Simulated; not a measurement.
# CH₃F₂NSi: one molecule under many settings

How do the results and run time of CH₃F₂NSi respond when the settings are drawn wide?

Program: an electronic-structure code, Gaussian basis. Level of theory: the settings change from run to run. These are calculated values, not measurements.

**1. The molecule**

The structure was relaxed beforehand with PBE0-D4/def2-TZVP.

8 atoms, charge 0, spin multiplicity 1.

Atoms are counted from 1 here; the program's logs count them from 0.

Bond lengths: F1–C2 1.312 Å, C2–F3 1.323 Å, C2–N4 1.224 Å, N4–Si5 1.734 Å, Si5–H6 1.481 Å, Si5–H7 1.482 Å, Si5–H8 1.486 Å. Angles: F1–C2–F3 107.0°, F1–C2–N4 124.7°, F3–C2–N4 128.3°, C2–N4–Si5 131.4°, N4–Si5–H6 107.1°, N4–Si5–H7 107.1°, N4–Si5–H8 113.0°, H6–Si5–H7 110.0°, H6–Si5–H8 109.7°, H7–Si5–H8 109.7°.

As a file:

```mol
CH3F2NSi
  3D, bonds by distance, orders not assigned

  8  7  0  0  0  0  0  0  0  0999 V2000
    2.1544   -1.4322    0.9320 F   0  0
    0.9734   -0.9661    0.6022 C   0  0
    0.0762   -1.8221    1.0643 F   0  0
    0.7825    0.0724   -0.0176 N   0  0
   -0.6790    0.8444   -0.5404 Si  0  0
   -0.7041    2.1927    0.0730 H   0  0
   -0.6084    0.9592   -2.0158 H   0  0
   -1.9028    0.0947   -0.1538 H   0  0
  1  2  8  0
  2  3  8  0
  2  4  8  0
  4  5  8  0
  5  6  8  0
  5  7  8  0
  5  8  8  0
M  END
```

**2. B2PLYP/6-31++G****

Contents of in.yaml:

```yaml
crystal:
  periodic: [false, false, false]
  atoms:
    - {symbol: F, position_ang: [2.154357, -1.432150, 0.932017]}
    - {symbol: C, position_ang: [0.973364, -0.966144, 0.602232]}
    - {symbol: F, position_ang: [0.076231, -1.822103, 1.064350]}
    - {symbol: N, position_ang: [0.782489, 0.072370, -0.017581]}
    - {symbol: Si, position_ang: [-0.679019, 0.844396, -0.540437]}
    - {symbol: H, position_ang: [-0.704054, 2.192676, 0.073021]}
    - {symbol: H, position_ang: [-0.608442, 0.959196, -2.015800]}
    - {symbol: H, position_ang: [-1.902826, 0.094658, -0.153803]}
basis:
  gaussian: {orbitals: "6-31++G**"}
hamiltonian: {xc: {name: B2PLYP}}
output: {forces: true}
```

Launch:

```
$ dft run in.yaml --threads 2 --pin off --events-out ev --progress --plain --max-ram 4352MiB
```

The log of the run (excerpt; [...] marks lines left out):

```text
Functional definition: B2PLYP
  name "B2PLYP"
  cite "Grimme, J. Chem. Phys. 124, 034108 (2006) doi:10.1063/1.2148954"
  cite "Becke, Phys. Rev. A 38, 3098 (1988) doi:10.1103/PhysRevA.38.3098"
  cite "Lee, Yang & Parr, Phys. Rev. B 37, 785 (1988) doi:10.1103/PhysRevB.37.785"
[...]
1005 factors; integrals over basis functions are off by at most 1.7e-3 eV
[...]
mean field -15870.28524762 eV, -583.2222255844 hartree, gradient 4.5e-6 eV, S^2 0.000000; 0 other end points of the search recorded, 0 dependent functions left out
9 core orbitals not correlated: weight in the atoms' cores, before any rotation towards them, 1.000 or more for the frozen orbitals, at most 0.000 for the correlated occupied ones
reference -15870.28545722 eV, -583.2222332871 hartree; 15, 15 occupied and 93, 93 virtual orbitals, 1005 factors
second order -24.46043503 eV of doubles, -0.00000000 eV of singles
[...]
Total energy: -15876.88977468 eV, -583.4649374771 hartree
Atom 0 at     2.154357    -1.432150     0.932017 Å, force     0.879251    -0.366400     0.255235 eV/Å
Atom 1 at     0.973364    -0.966144     0.602232 Å, force     0.056052     0.165460    -0.089648 eV/Å
Atom 2 at     0.076231    -1.822103     1.064350 Å, force    -0.706200    -0.688868     0.370893 eV/Å
Atom 3 at     0.782489     0.072370    -0.017581 Å, force     0.156377     0.631896    -0.366610 eV/Å
Atom 4 at    -0.679019     0.844396    -0.540437 Å, force    -0.491493     0.349078    -0.228744 eV/Å
Atom 5 at    -0.704054     2.192676     0.073021 Å, force     0.000569    -0.124555    -0.045561 eV/Å
Atom 6 at    -0.608442     0.959196    -2.015800 Å, force    -0.007351    -0.020237     0.130784 eV/Å
Atom 7 at    -1.902826     0.094658    -0.153803 Å, force     0.112795     0.053626    -0.026348 eV/Å
Dipole moment:    -0.245752     0.054113    -0.043456 e Å
```

It took 8 s on 2 threads of Arm Neoverse V1, shared host.

Largest force 1.054 eV/Å, dipole 1.23 D.

**3. B3LYP/STO-3G**

This run has a grid of angular degree 47, D3(BJ) with three-body dispersion.

Edit in.yaml of step 2 so:

```diff
@@ -12,4 +12,3 @@
 basis:
-  gaussian: {orbitals: "6-31++G**"}
-hamiltonian: {xc: {name: B2PLYP}}
-output: {forces: true}
+  gaussian: {orbitals: STO-3G, final_grid: {core_spheres: 20, valence_spheres: 16, degree: 47}}
+hamiltonian: {xc: {name: B3LYP}, dispersion: d3bjatm}
```

The command is unchanged.

The log of the run (excerpt; [...] marks lines left out):

```text
Functional definition: B3LYP
  name "B3LYP"
  cite "Stephens, Devlin, Chabalowski & Frisch, J. Phys. Chem. 98, 11623 (1994) doi:10.1021/j100096a001"
  cite "Becke, Phys. Rev. A 38, 3098 (1988) doi:10.1103/PhysRevA.38.3098"
  cite "Lee, Yang & Parr, Phys. Rev. B 37, 785 (1988) doi:10.1103/PhysRevB.37.785"
  cite "Vosko, Wilk & Nusair, Can. J. Phys. 58, 1200 (1980) doi:10.1139/p80-159"
[...]
422 factors; integrals over basis functions are off by at most 3.2e-5 eV
[...]
mean field -15683.40267392 eV, -576.3544176745 hartree, gradient 5.8e-5 eV, S^2 0.000000; 0 other end points of the search recorded, 0 dependent functions left out
reference -15683.40284568 eV, -576.3544239864 hartree; 24, 24 occupied and 8, 8 virtual orbitals, 422 factors
Total energy: -15683.65483517 eV, -576.3636844295 hartree
```

It took 0.95 s on 2 threads of Arm Neoverse V1, shared host.

**4. B97/x2c-TZVPPall**

Options: unrestricted orbitals.

Edit in.yaml of step 3 so:

```diff
@@ -12,3 +12,5 @@
 basis:
-  gaussian: {orbitals: STO-3G, final_grid: {core_spheres: 20, valence_spheres: 16, degree: 47}}
-hamiltonian: {xc: {name: B3LYP}, dispersion: d3bjatm}
+  gaussian: {orbitals: x2c-TZVPPall}
+magnetization: {spin_polarized: true, initial_magnetization: 0}
+hamiltonian: {xc: {name: B97}}
+output: {forces: true}
```

Launched as before.

The log of the run (excerpt; [...] marks lines left out):

```text
Functional definition: B97
  name "B97"
  cite "Becke, J. Chem. Phys. 107, 8554 (1997) doi:10.1063/1.475007"
[...]
      + integral(e_c_pw_opposite_spin*poly(b97_u_opposite, cos0, cos1, cos2))
1126 factors; their error is unknown
[...]
mean field -15909.72356715 eV, -584.6715570948 hartree, gradient 4.2e-5 eV, S^2 0.000000; 0 other end points of the search recorded, 0 dependent functions left out
[...]
reference -15909.72359007 eV, -584.6715579371 hartree; 24, 24 occupied and 184, 184 virtual orbitals, 1126 factors
Total energy: -15909.72359007 eV, -584.6715579371 hartree
Relativity: scalar
Atom 0 at     2.154357    -1.432150     0.932017 Å, force     0.374417    -0.131034     0.092949 eV/Å
Atom 1 at     0.973364    -0.966144     0.602232 Å, force     0.010672    -0.030083     0.023855 eV/Å
Atom 2 at     0.076231    -1.822103     1.064350 Å, force    -0.279231    -0.266249     0.141942 eV/Å
Atom 3 at     0.782489     0.072370    -0.017581 Å, force     0.038197     0.324855    -0.191672 eV/Å
Atom 4 at    -0.679019     0.844396    -0.540437 Å, force    -0.141630     0.097605    -0.064295 eV/Å
Atom 5 at    -0.704054     2.192676     0.073021 Å, force    -0.007960    -0.025692    -0.017835 eV/Å
Atom 6 at    -0.608442     0.959196    -2.015800 Å, force    -0.010028     0.003026     0.030465 eV/Å
Atom 7 at    -1.902826     0.094658    -0.153803 Å, force     0.015562     0.027572    -0.015408 eV/Å
Dipole moment:    -0.174005     0.011936    -0.015269 e Å
```

It took 14 s on 2 threads of Arm Neoverse V1, shared host; peak memory 0.65 GiB.

Largest force 0.411 eV/Å, dipole 0.84 D, ⟨S²⟩ 0.000.

**5. wB97X-V/6-31G**

This run has a grid of angular degree 11, the search for lower states set to light.

Edit in.yaml of step 4 so:

```diff
@@ -12,5 +12,5 @@
 basis:
-  gaussian: {orbitals: x2c-TZVPPall}
-magnetization: {spin_polarized: true, initial_magnetization: 0}
-hamiltonian: {xc: {name: B97}}
+  gaussian: {orbitals: 6-31G, final_grid: {core_spheres: 5, valence_spheres: 4, degree: 11}}
+hamiltonian: {xc: {name: wB97X-V}}
+scf: {lower_state_search: light}
 output: {forces: true}
```

Same command.

The log of the run (excerpt; [...] marks lines left out):

```text
Functional definition: wB97X-V
  name "wB97X-V"
  cite "Mardirossian & Head-Gordon, Phys. Chem. Chem. Phys. 16, 9904 (2014) doi:10.1039/C3CP54374A"
  cite "Becke, J. Chem. Phys. 107, 8554 (1997) doi:10.1063/1.475007"
  cite "Vydrov & Van Voorhis, J. Chem. Phys. 133, 244103 (2010) doi:10.1063/1.3521275"
[...]
      + integral(e_c_pw_opposite_spin*poly(b97_u_opposite, cos0, cos1)) + vv10(b, c)
645 factors; integrals over basis functions are off by at most 1.7e-4 eV
253 factors; integrals over basis functions are off by at most 3.5e-6 eV
[...]
mean field -15878.74360628 eV, -583.5330645318 hartree, gradient 1.3e-5 eV, S^2 0.000000; 0 other end points of the search recorded, 0 dependent functions left out
[...]
reference -15878.74360544 eV, -583.5330645009 hartree; 24, 24 occupied and 31, 31 virtual orbitals, 645 factors
Total energy: -15878.74360544 eV, -583.5330645009 hartree
Atom 0 at     2.154357    -1.432150     0.932017 Å, force     2.617512    -0.964860     0.689448 eV/Å
Atom 1 at     0.973364    -0.966144     0.602232 Å, force     0.263131     1.504325    -0.868895 eV/Å
Atom 2 at     0.076231    -1.822103     1.064350 Å, force    -2.119055    -1.690645     0.894251 eV/Å
Atom 3 at     0.782489     0.072370    -0.017581 Å, force     0.736745     0.036236     0.011253 eV/Å
Atom 4 at    -0.679019     0.844396    -0.540437 Å, force    -1.243863     1.054529    -0.678517 eV/Å
Atom 5 at    -0.704054     2.192676     0.073021 Å, force    -0.036948     0.218200     0.096031 eV/Å
Atom 6 at    -0.608442     0.959196    -2.015800 Å, force    -0.021555     0.019591    -0.239541 eV/Å
Atom 7 at    -1.902826     0.094658    -0.153803 Å, force    -0.195967    -0.177375     0.095969 eV/Å
Dipole moment:    -0.356069     0.092159    -0.071061 e Å
```

It took 3.4 s on 2 threads of Arm Neoverse V1, shared host.

Largest force 2.874 eV/Å, dipole 1.80 D.

**6. rPW86-PBE/def2-TZVP**

This run has a grid of angular degree 23.

Edit in.yaml of step 5 so:

```diff
@@ -12,5 +12,4 @@
 basis:
-  gaussian: {orbitals: 6-31G, final_grid: {core_spheres: 5, valence_spheres: 4, degree: 11}}
-hamiltonian: {xc: {name: wB97X-V}}
-scf: {lower_state_search: light}
+  gaussian: {orbitals: def2-TZVP, final_grid: {core_spheres: 8, valence_spheres: 7, degree: 23}}
+hamiltonian: {xc: {name: rPW86-PBE}}
 output: {forces: true}
```

Same command.

The log of the run (excerpt; [...] marks lines left out):

```text
Functional definition: rPW86-PBE
  name "rPW86-PBE"
  cite "Murray, Lee & Langreth, J. Chem. Theory Comput. 5, 2754 (2009) doi:10.1021/ct900365q"
  cite "Perdew, Burke & Ernzerhof, Phys. Rev. Lett. 77, 3865 (1996) doi:10.1103/PhysRevLett.77.3865"
  parent pbe
[...]
1031 factors; their error is unknown
[...]
mean field -15913.11510336 eV, -584.7961937515 hartree, gradient 1.5e-5 eV, S^2 0.000000; 0 other end points of the search recorded, 0 dependent functions left out
[...]
reference -15913.11519843 eV, -584.7961972454 hartree; 24, 24 occupied and 155, 155 virtual orbitals, 1031 factors
Total energy: -15913.11519843 eV, -584.7961972454 hartree
Atom 0 at     2.154357    -1.432150     0.932017 Å, force     1.271938    -0.467303     0.333115 eV/Å
Atom 1 at     0.973364    -0.966144     0.602232 Å, force    -0.044088     0.414861    -0.241418 eV/Å
Atom 2 at     0.076231    -1.822103     1.064350 Å, force    -0.976898    -0.906241     0.486276 eV/Å
Atom 3 at     0.782489     0.072370    -0.017581 Å, force     0.096613     0.722681    -0.422837 eV/Å
Atom 4 at    -0.679019     0.844396    -0.540437 Å, force    -0.243825     0.169192    -0.111121 eV/Å
Atom 5 at    -0.704054     2.192676     0.073021 Å, force    -0.010985     0.077222     0.024737 eV/Å
Atom 6 at    -0.608442     0.959196    -2.015800 Å, force    -0.006034     0.015438    -0.080190 eV/Å
Atom 7 at    -1.902826     0.094658    -0.153803 Å, force    -0.086722    -0.025850     0.011439 eV/Å
Dipole moment:    -0.168081     0.009734    -0.013689 e Å
```

Run time: 1.9 s. Hardware: 2 threads of Arm Neoverse V1, shared host.

Largest force 1.418 eV/Å, dipole 0.81 D.

**7. B2PLYP/ANO-RCC-VTZP**

This run has the search for lower states set to light.

Edit in.yaml of step 6 so:

```diff
@@ -12,4 +12,4 @@
 basis:
-  gaussian: {orbitals: def2-TZVP, final_grid: {core_spheres: 8, valence_spheres: 7, degree: 23}}
-hamiltonian: {xc: {name: rPW86-PBE}}
-output: {forces: true}
+  gaussian: {orbitals: ANO-RCC-VTZP}
+hamiltonian: {xc: {name: B2PLYP}}
+scf: {lower_state_search: light}
```

The command is unchanged.

The log of the run (excerpt; [...] marks lines left out):

```text
Functional definition: B2PLYP
  name "B2PLYP"
  cite "Grimme, J. Chem. Phys. 124, 034108 (2006) doi:10.1063/1.2148954"
  cite "Becke, Phys. Rev. A 38, 3098 (1988) doi:10.1103/PhysRevA.38.3098"
  cite "Lee, Yang & Parr, Phys. Rev. B 37, 785 (1988) doi:10.1103/PhysRevB.37.785"
[...]
1172 factors; integrals over basis functions are off by at most 1.2e-3 eV
[...]
mean field -15897.11377792 eV, -584.2081558879 hartree, gradient 8.1e-6 eV, S^2 0.000000; 0 other end points of the search recorded, 0 dependent functions left out
9 core orbitals not correlated: weight in the atoms' cores, before any rotation towards them, 1.000 or more for the frozen orbitals, at most 0.000 for the correlated occupied ones
reference -15897.11395873 eV, -584.2081625324 hartree; 15, 15 occupied and 172, 172 virtual orbitals, 1172 factors
second order -31.90128559 eV of doubles, -0.00000000 eV of singles
Total energy: -15905.72730584 eV, -584.5246972003 hartree
Relativity: scalar
```

Wall time 14 s (2 threads of Arm Neoverse V1, shared host); peak memory 0.49 GiB.

**8. BHLYP/def2-SVP**

Options: charge +1, multiplicity 2, density fitting with def2-universal-jkfit, D3(BJ) with three-body dispersion, high accuracy.

Edit in.yaml of step 7 so:

```diff
@@ -12,4 +12,7 @@
 basis:
-  gaussian: {orbitals: ANO-RCC-VTZP}
-hamiltonian: {xc: {name: B2PLYP}}
-scf: {lower_state_search: light}
+  gaussian: {orbitals: def2-SVP, fitting: {mean_field: def2-universal-jkfit}}
+total_charge: 1
+magnetization: {spin_polarized: true, initial_magnetization: 1}
+hamiltonian: {xc: {name: BHLYP}, dispersion: d3bjatm}
+accuracy: high
+output: {forces: true}
```

Same command.

The log of the run (excerpt; [...] marks lines left out):

```text
Functional definition: BHLYP
  name "BHLYP"
  cite "Becke, J. Chem. Phys. 98, 1372 (1993) doi:10.1063/1.464304"
  cite "Becke, Phys. Rev. A 38, 3098 (1988) doi:10.1103/PhysRevA.38.3098"
  cite "Lee, Yang & Parr, Phys. Rev. B 37, 785 (1988) doi:10.1103/PhysRevB.37.785"
[...]
488 factors; integrals over basis functions are off by at most 3.4e-1 eV
[...]
mean field -15863.94623163 eV, -582.9892710434 hartree, gradient 2.0e-8 eV, S^2 0.765759; 2 other end points of the search recorded, 0 dependent functions left out
[...]
reference -15863.94625656 eV, -582.9892719595 hartree; 24, 23 occupied and 65, 66 virtual orbitals, 488 factors
Total energy: -15864.14633036 eV, -582.9966245360 hartree
Atom 0 at     2.154357    -1.432150     0.932017 Å, force    -2.039689     1.566461    -1.019999 eV/Å
Atom 1 at     0.973364    -0.966144     0.602232 Å, force     3.018206    -6.152061     3.768559 eV/Å
Atom 2 at     0.076231    -1.822103     1.064350 Å, force     1.099513     2.610129    -1.487218 eV/Å
Atom 3 at     0.782489     0.072370    -0.017581 Å, force    -1.173411    -0.045380    -0.028235 eV/Å
Atom 4 at    -0.679019     0.844396    -0.540437 Å, force    -1.430280     3.357390    -2.048490 eV/Å
Atom 5 at    -0.704054     2.192676     0.073021 Å, force     0.102141    -0.336065     0.131124 eV/Å
Atom 6 at    -0.608442     0.959196    -2.015800 Å, force     0.097701    -0.272730     0.238740 eV/Å
Atom 7 at    -1.902826     0.094658    -0.153803 Å, force     0.325818    -0.727743     0.445520 eV/Å
Dipole moment:    -0.351603     0.394632    -0.248521 e Å
```

Run time: 7.5 s. Hardware: 2 threads of Arm Neoverse V1, shared host.

Largest force 7.820 eV/Å, ⟨S²⟩ 0.766.

**9. BLYP/pcseg-2**

Options: density fitting with def2-universal-jkfit, D3(BJ) with three-body dispersion.

Edit in.yaml of step 8 so:

```diff
@@ -12,7 +12,4 @@
 basis:
-  gaussian: {orbitals: def2-SVP, fitting: {mean_field: def2-universal-jkfit}}
-total_charge: 1
-magnetization: {spin_polarized: true, initial_magnetization: 1}
-hamiltonian: {xc: {name: BHLYP}, dispersion: d3bjatm}
-accuracy: high
+  gaussian: {orbitals: pcseg-2, fitting: {mean_field: def2-universal-jkfit}}
+hamiltonian: {xc: {name: BLYP}, dispersion: d3bjatm}
 output: {forces: true}
```

The command is unchanged.

The log of the run (excerpt; [...] marks lines left out):

```text
Functional definition: BLYP
  name "BLYP"
  cite "Becke, Phys. Rev. A 38, 3098 (1988) doi:10.1103/PhysRevA.38.3098"
  cite "Lee, Yang & Parr, Phys. Rev. B 37, 785 (1988) doi:10.1103/PhysRevB.37.785"
[...]
488 factors; integrals over basis functions are off by at most 1.2e0 eV
[...]
mean field -15889.98438405 eV, -583.9461554956 hartree, gradient 5.7e-5 eV, S^2 0.000000; 0 other end points of the search recorded, 0 dependent functions left out
[...]
reference -15889.98476484 eV, -583.9461694893 hartree; 24, 24 occupied and 172, 172 virtual orbitals, 488 factors
Total energy: -15890.29268377 eV, -583.9574853012 hartree
Atom 0 at     2.154357    -1.432150     0.932017 Å, force     1.295518    -0.485336     0.344847 eV/Å
Atom 1 at     0.973364    -0.966144     0.602232 Å, force     0.004954     0.417086    -0.240496 eV/Å
Atom 2 at     0.076231    -1.822103     1.064350 Å, force    -1.010694    -0.925837     0.496251 eV/Å
Atom 3 at     0.782489     0.072370    -0.017581 Å, force     0.019710     0.756240    -0.446174 eV/Å
Atom 4 at    -0.679019     0.844396    -0.540437 Å, force    -0.231014     0.200088    -0.128685 eV/Å
Atom 5 at    -0.704054     2.192676     0.073021 Å, force    -0.014357     0.046209     0.015112 eV/Å
Atom 6 at    -0.608442     0.959196    -2.015800 Å, force    -0.011269     0.008692    -0.048689 eV/Å
Atom 7 at    -1.902826     0.094658    -0.153803 Å, force    -0.052848    -0.017142     0.007834 eV/Å
Dipole moment:    -0.192574     0.019145    -0.020385 e Å
```

It took 2.5 s on 2 threads of Arm Neoverse V1, shared host.

Largest force 1.458 eV/Å, dipole 0.93 D.

**10. wB97X/6-31G***


Contents of in.yaml:

```yaml
crystal:
  periodic: [false, false, false]
  atoms:
    - {symbol: F, position_ang: [2.135355, -1.374766, 0.940138]}
    - {symbol: C, position_ang: [0.891062, -0.966426, 0.709975]}
    - {symbol: F, position_ang: [0.128157, -1.814493, 1.055739]}
    - {symbol: N, position_ang: [0.802182, 0.013457, -0.022313]}
    - {symbol: Si, position_ang: [-0.683873, 0.846313, -0.525720]}
    - {symbol: H, position_ang: [-0.694091, 2.200490, 0.135737]}
    - {symbol: H, position_ang: [-0.625851, 0.998097, -1.929692]}
    - {symbol: H, position_ang: [-1.922429, 0.091907, -0.158052]}
basis:
  gaussian: {orbitals: "6-31G*"}
hamiltonian: {xc: {name: wB97X}, pseudopotentials: {relativity: none}}
```

Same command.

The log of the run (excerpt; [...] marks lines left out):

```text
Functional definition: wB97X
  name "wB97X"
  cite "Chai & Head-Gordon, J. Chem. Phys. 128, 084106 (2008) doi:10.1063/1.2834918"
  cite "Becke, J. Chem. Phys. 107, 8554 (1997) doi:10.1063/1.475007"
[...]
  # The coefficients of nought are those of the uniform gas.
[...]
      + exact_x_lr(omega)
[...]
      + integral(e_c_pw_opposite_spin*poly(b97_u_opposite, 1, cos1, cos2, cos3, cos4))
791 factors; integrals over basis functions are off by at most 1.1e-3 eV
198 factors; integrals over basis functions are off by at most 3.4e-6 eV
[...]
mean field -15883.65079407 eV, -583.7134003570 hartree, gradient 4.9e-5 eV, S^2 0.000000; 0 other end points of the search recorded, 0 dependent functions left out
reference -15883.65077127 eV, -583.7133995189 hartree; 24, 24 occupied and 61, 61 virtual orbitals, 791 factors
Total energy: -15883.65077127 eV, -583.7133995189 hartree
```

Wall time 3.7 s (2 threads of Arm Neoverse V1, shared host).

**11. The runs in one table**

```csv
level,charge,multiplicity,geometry,functions,energy (eV),time
B2PLYP/6-31++G**,0,1,relaxed,117,-15876.890,8 s
B3LYP/STO-3G,0,1,relaxed,32,-15683.655,0.95 s
B97/x2c-TZVPPall,0,1,relaxed,208,-15909.724,14 s
wB97X-V/6-31G,0,1,relaxed,55,-15878.744,3.4 s
rPW86-PBE/def2-TZVP,0,1,relaxed,179,-15913.115,1.9 s
B2PLYP/ANO-RCC-VTZP,0,1,relaxed,196,-15905.727,14 s
BHLYP/def2-SVP,1,2,relaxed,89,-15864.146,7.5 s
BLYP/pcseg-2,0,1,relaxed,196,-15890.293,2.5 s
wB97X/6-31G*,0,1,shaken,85,-15883.651,3.7 s
```

**12. Summary of results**

```
                                         quantity                   value
                                             runs                       9
                                         quickest    B3LYP/STO-3G, 0.95 s
                                          slowest  B97/x2c-TZVPPall, 14 s
spread of total energies, same state and geometry                229.5 eV
                  dipole, same state and geometry          0.81 to 1.80 D
```

What this shows: B97/x2c-TZVPPall took 15 times as long as B3LYP/STO-3G. The totals spread over 229 eV; they can't be compared across methods or bases. At the PBE0-D4/def2-TZVP geometry and in the same state, other levels leave forces up to 2.87 eV/Å (wB97X-V/6-31G). The dipole changes by 122 % between the lowest and highest value.
